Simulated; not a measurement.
# MnAsH2O5 (MnAsO4 with H2O): loss of molecules, part 3 of 3

This session takes MnAsH2O5 (MnAsO4 with H2O) and sets out to take its H2O out and relax what is left.

DFT PBE+U+D3(BJ), scalar-relativistic, plane waves, PAW. The steps go on from the part before.

## (8) The output, continued: 2 of 2 H2O taken out, relaxed

Output, continued:

```text
basis re-selected at this cell: Δ(F+E_penalty+E_count) = -2.074e-8 eV, ΔP = +0.000 GPa vs the last step (what re-selecting the basis moved, of the pressure what is left beyond the Pulay correction that the steps carried, after the strain that the cell walked since its last selection, with what the two solves' SCF thresholds leave and, on support functions, any second-order correction that the steps lacked; it is no measure of the basis error at this ecutwfc). This SCF's stress stands 1.78e-1 GPa from its target on what of the cell is left free (relax.cell.stress_tol is 2.00e-1 GPa) and its largest allowed force component is 1.11e-2 eV/Å (relax.f_tol is 4.00e-2 eV/Å): within both
SCF converged after 4 iterations
Magnetization: 8.0000 μB (58.0000 up, 50.0000 down)
Absolute magnetization: 8.6902 μB (∫|ρ↑−ρ↓|, with the PAW one-centre terms)
Spin contamination: 0.1505 ħ² per cell (⟨S²⟩ above its minimum at these occupations)
Per-site moments (μB) at R_I (Å): [(3.363982393399565, 0.7900629654967121), (3.363982393399565, 0.790062965496712), (0.008542663149944727, 0.7061818099230659), (0.008542663149944752, 0.7061818099230658), (-0.02574331933982086, 0.7061818099230658), (-0.02574331933982081, 0.706181809923066), (-0.02574331933982066, 0.706181809923066), (-0.025743319339820936, 0.7061818099230659), (-0.01194393739331756, 0.708170295383379), (-0.011943937393317517, 0.7081702953833793), (-0.011943937393317682, 0.7081702953833792), (-0.011943937393317566, 0.7081702953833792)]
Free energy (F): -22044.500522 eV
Harris-Foulkes:  -22044.500522 eV  (|F-HF|=3.53e-10)
Internal energy: -22044.500522 eV  (E = F + TS)
E sigma→0 (E₀):  -22044.500522 eV
Fermi energy:    5.560639 eV
--- Per-component energies (eV) ---
  E_band       = -1573.748086
  E_kinetic    = 2195.252558
  E_local      = -13742.167797  (includes V_loc(G=0)·N_el)
  E_nonlocal   = -454.689714
  E_hartree    = 6034.013221
  E_xc         = -965.879467
  E_vxc        = -1189.599853  (∫ρ·V_xc dr)
  E_hubbard    = 2.854179  (on-site DFT+U / exact-exchange correction)
  E_vhub       = -13.811415  (the Hubbard potential's part of the band-sum identity)
  E_paw        = -7548.145168  (= ΣΔE_a)
  E_vpaw       = -436.777441  (= ΣTr[D̂ρ^β])
  E_aug_tail   = 0.019408  (compensation charges beyond the density's cutoff)
  E_ewald      = -7563.857626
  E_disp       = -1.900116  (pairwise vdW)
  E_smearing   = -0.000000  (= −TS)
  E_closure    = -0.000000  (closes the sum)
  Σ components = -22044.500522   (vs F -22044.500522, Δ=0.00e0)
--- Forces (eV/Å), atoms counted from 1 ---
  atom   1  Mn     0.00000000     0.00000000    -0.00000000
  atom   2  Mn    -0.00000000     0.00000000     0.00000000
  atom   3  As     0.00000000    -0.00571388     0.00000000
  atom   4  As    -0.00000000     0.00571388    -0.00000000
  atom   5  O     -0.00592009    -0.00989876    -0.01107664
  atom   6  O      0.00592009    -0.00989876     0.01107664
  atom   7  O      0.00592009     0.00989876     0.01107664
  atom   8  O     -0.00592009     0.00989876    -0.01107664
  atom   9  O     -0.01024909     0.00156416     0.00339589
  atom  10  O      0.01024909     0.00156416    -0.00339589
  atom  11  O      0.01024909    -0.00156416    -0.00339589
  atom  12  O     -0.01024909    -0.00156416     0.00339589
  max |Σ_I F_I| component: 5.20e-18 eV/Å
--- Stress (GPa, compression-positive) ---
        0.085099      -0.000000       0.060092
        0.000000      -0.115639      -0.000000
        0.060091      -0.000000       0.139824
  P = ⅓ Tr σ = 0.0364 GPa (0.364 kbar)
--- Band table (eV; the first three rows and the last of 94) ---
  k-point 0 ↑: bands = ["-76.6949", "-76.6949", "-45.4128", "-45.4127", "-45.3949", "-45.3949", "-45.3646", "-45.3646", "-31.2272", "-31.2268", "-31.2258", "-31.2253", "-31.2116", "-31.2115", "-31.1442", "-31.1437", "-31.1256", "-31.1251", "-15.1628", "-14.5931", "-13.0031", "-12.8001", "-12.7258", "-12.4303", "-12.3885", "-12.3461", "-4.2351", "-3.6144", "-1.8965", "-1.6146", "-1.3030", "-0.7204", "-0.3497", "-0.0722", "0.0689", "0.0874", "0.1336", "0.3024", "0.4832", "0.5071", "0.6986", "1.6134", "1.7381", "2.2425", "2.4885", "2.6559", "2.8827", "2.9094", "3.2852", "3.3593", "3.4180", "3.5337", "3.6503", "3.7635", "3.8540", "4.0471", "4.0789", "4.3221", "6.9828", "7.1054", "8.2210", "9.9536", "12.0917", "12.8206", "12.8825", "12.9198", "12.9365", "13.4155", "13.6580", "14.1211"]
  k-point 1 ↑: bands = ["-76.6949", "-76.6949", "-45.4128", "-45.4127", "-45.3949", "-45.3949", "-45.3646", "-45.3646", "-31.2271", "-31.2264", "-31.2261", "-31.2254", "-31.2116", "-31.2115", "-31.1441", "-31.1438", "-31.1255", "-31.1252", "-15.0969", "-14.7023", "-12.8866", "-12.7896", "-12.7373", "-12.4601", "-12.4178", "-12.3582", "-4.1602", "-3.7292", "-1.7650", "-1.5285", "-1.2012", "-0.9142", "-0.6065", "-0.3875", "0.0412", "0.1046", "0.2778", "0.3607", "0.3885", "0.6583", "1.0224", "1.4898", "1.9874", "2.2186", "2.4657", "2.6710", "2.9741", "3.0319", "3.0622", "3.2569", "3.3175", "3.4808", "3.6931", "3.7766", "3.8907", "3.9449", "4.1635", "4.2608", "6.9848", "7.0700", "8.5231", "9.7626", "12.2126", "12.5535", "12.5952", "13.1951", "13.4176", "13.4806", "13.5112", "14.0869"]
  k-point 2 ↑: bands = ["-76.6949", "-76.6949", "-45.4127", "-45.4127", "-45.3949", "-45.3949", "-45.3646", "-45.3646", "-31.2267", "-31.2267", "-31.2258", "-31.2258", "-31.2116", "-31.2116", "-31.1439", "-31.1439", "-31.1253", "-31.1253", "-14.9193", "-14.9193", "-12.7642", "-12.7642", "-12.6524", "-12.6524", "-12.3877", "-12.3877", "-3.9630", "-3.9630", "-1.5131", "-1.5131", "-0.9794", "-0.9794", "-0.8771", "-0.8771", "0.1165", "0.1165", "0.2718", "0.2718", "0.6485", "0.6485", "1.3321", "1.3321", "2.2273", "2.2273", "2.5778", "2.5778", "2.9213", "2.9213", "3.1019", "3.1019", "3.3959", "3.3959", "3.6650", "3.6650", "4.0051", "4.0051", "4.1604", "4.1604", "7.0093", "7.0093", "9.1905", "9.1905", "12.3465", "12.3465", "12.8745", "12.8745", "13.5912", "13.5912", "13.8427", "13.8427"]
  k-point 46 ↓: bands = ["-72.3627", "-72.3627", "-41.3886", "-41.3886", "-41.3504", "-41.3504", "-40.7132", "-40.7132", "-31.2197", "-31.2197", "-31.2185", "-31.2185", "-31.2056", "-31.2056", "-31.1363", "-31.1363", "-31.1199", "-31.1199", "-14.6687", "-14.6687", "-13.0906", "-13.0906", "-12.5713", "-12.5713", "-12.4998", "-12.4998", "-3.6536", "-3.6536", "-0.6168", "-0.6168", "0.0186", "0.0186", "0.2051", "0.2051", "1.2948", "1.2948", "1.7174", "1.7174", "2.4624", "2.4624", "2.8605", "2.8605", "2.9386", "2.9386", "3.2815", "3.2815", "3.5308", "3.5308", "4.1138", "4.1138", "8.3832", "8.3832", "8.5675", "8.5675", "8.7478", "8.7478", "8.7971", "8.7971", "9.1895", "9.1895", "10.7718", "10.7718", "12.0673", "12.0673", "13.1587", "13.1587", "13.3900", "13.3900", "15.0496", "15.0496"]
Occupation matrices written to <dir>
--- Relaxed structure (1 steps of the walk, 1 accepted, 1 SCFs on fresh bases) ---
  F+E_penalty+E_count = -22044.50052168 eV   max|allowed force component| = 1.108e-2 eV/Å   (the final SCF, on the basis selected at the relaxed cell)
  cell:  # Å, volume = 168.0466 Å³
    - [3.9964739123, -2.9188751847, 0.6054618957]
    - [3.9964739123, 2.9188751847, 0.6054618957]
    - [-2.0078770876, 0.0, 6.8987059857]
  atoms:
    - { symbol: Mn, position: [1.5612511283791264e-17, 0.4999999999999999, 0.0] }
    - { symbol: Mn, position: [0.49999999999999994, 5.551115123125783e-17, 0.49999999999999994] }
    - { symbol: As, position: [0.5885286458999999, 0.4114713540999999, 0.2499999999999999] }
    - { symbol: As, position: [0.41147135409999996, 0.5885286458999999, 0.7499999999999998] }
    - { symbol: O, position: [0.22277487539999996, 0.7264428163999999, 0.9420853156999998] }
    - { symbol: O, position: [0.2735571835999999, 0.7772251245999999, 0.5579146842999998] }
    - { symbol: O, position: [0.7772251245999999, 0.2735571836, 0.05791468429999995] }
    - { symbol: O, position: [0.7264428164, 0.22277487540000002, 0.4420853156999999] }
    - { symbol: O, position: [0.3686777567999999, 0.2580266391, 0.7120513191999999] }
    - { symbol: O, position: [0.7419733608999999, 0.6313222431999999, 0.7879486807999998] }
    - { symbol: O, position: [0.6313222431999999, 0.7419733608999999, 0.28794868079999997] }
    - { symbol: O, position: [0.2580266391, 0.3686777567999999, 0.2120513192] }
--- Löwdin populations: 12 sites ---
  site symbol       q [e]    m [muB]
     0     Mn     13.4854     3.9917
     1     Mn     13.4854     3.9917
     2     As     13.1117     0.0301
     3     As     13.1117     0.0301
     4      O      6.7503    -0.0215
     5      O      6.7503    -0.0215
     6      O      6.7503    -0.0215
     7      O      6.7503    -0.0215
     8      O      6.7754    -0.0035
     9      O      6.7754    -0.0035
    10      O      6.7754    -0.0035
    11      O      6.7754    -0.0035
  spilling = 0.006509 (of n_electrons = 108.000000)
```

It took 56 s on 4 threads of Arm Neoverse V1, shared host; peak memory 1.4 GiB.

The steps of the relaxation:

```csv
step,energy from step 1 (eV/cell),largest force component (eV/Å),pressure (GPa),volume (Å³)
1,0.0000,0.0111,0.04,168.05
2,0.0000,0.0111,0.04,168.05
```

Step 1 is the start. Step 2 repeats the geometry before on a plane-wave basis chosen anew for that cell, so the energy can jump there without any move; the table keeps such jumps.

| input's cell | before | after | change |
| --- | --- | --- | --- |
| a (Å) | 4.986 | 4.986 | +0.0 % |
| b (Å) | 4.986 | 4.986 | +0.0 % |
| c (Å) | 7.185 | 7.185 | +0.0 % |
| volume (Å³/atom) | 14.00 | 14.00 | +0.0 % |

Per atom:

```
atom  moment in the atom's sphere (μB)  Löwdin electrons
 Mn1                              3.36             13.49
 Mn2                              3.36             13.49
 As3                              0.01             13.11
 As4                              0.01             13.11
  O5                             -0.03              6.75
  O6                             -0.03              6.75
  O7                             -0.03              6.75
  O8                             -0.03              6.75
  O9                             -0.01              6.78
 O10                             -0.01              6.78
 O11                             -0.01              6.78
 O12                             -0.01              6.78
```

The Löwdin counts miss 0.70 of the 108 electrons, which the atomic orbitals do not span, so they are no charges.

## (9) The cases side by side

Reference energies from separate runs at this level: H2O alone in a box -599.233 eV. All energies are at zero smearing, without zero-point or thermal terms.

```
             case  formula  energy (eV/cell)  energy per molecule lost (eV)  the same, nothing relaxed (eV)  ΔV (%)  Δ of the computed cell's vectors (%)  space group  gap (eV)  moment (μB/host cell)
all H2O taken out   MnAsO4       -22044.5005                           1.23                            1.66   -13.5                        -5.9 -5.9 -4.4         C2/c      2.14                    8.0
```

## (10) Results

What follows sums up all 3 parts.

| quantity | value |
| --- | --- |
| all H2O taken out | 1.23 eV, volume -13.5 %, gap 2.14 eV |

Moving H2O into the gas costs 118 kJ/mol a molecule, down from 160 before the rest relaxes. The emptied cells are the nearest minima, not the stable phases of those compositions, and the gas's entropy, which drives the loss on heating, is left out. The magnetic state reached may not be the lowest one.
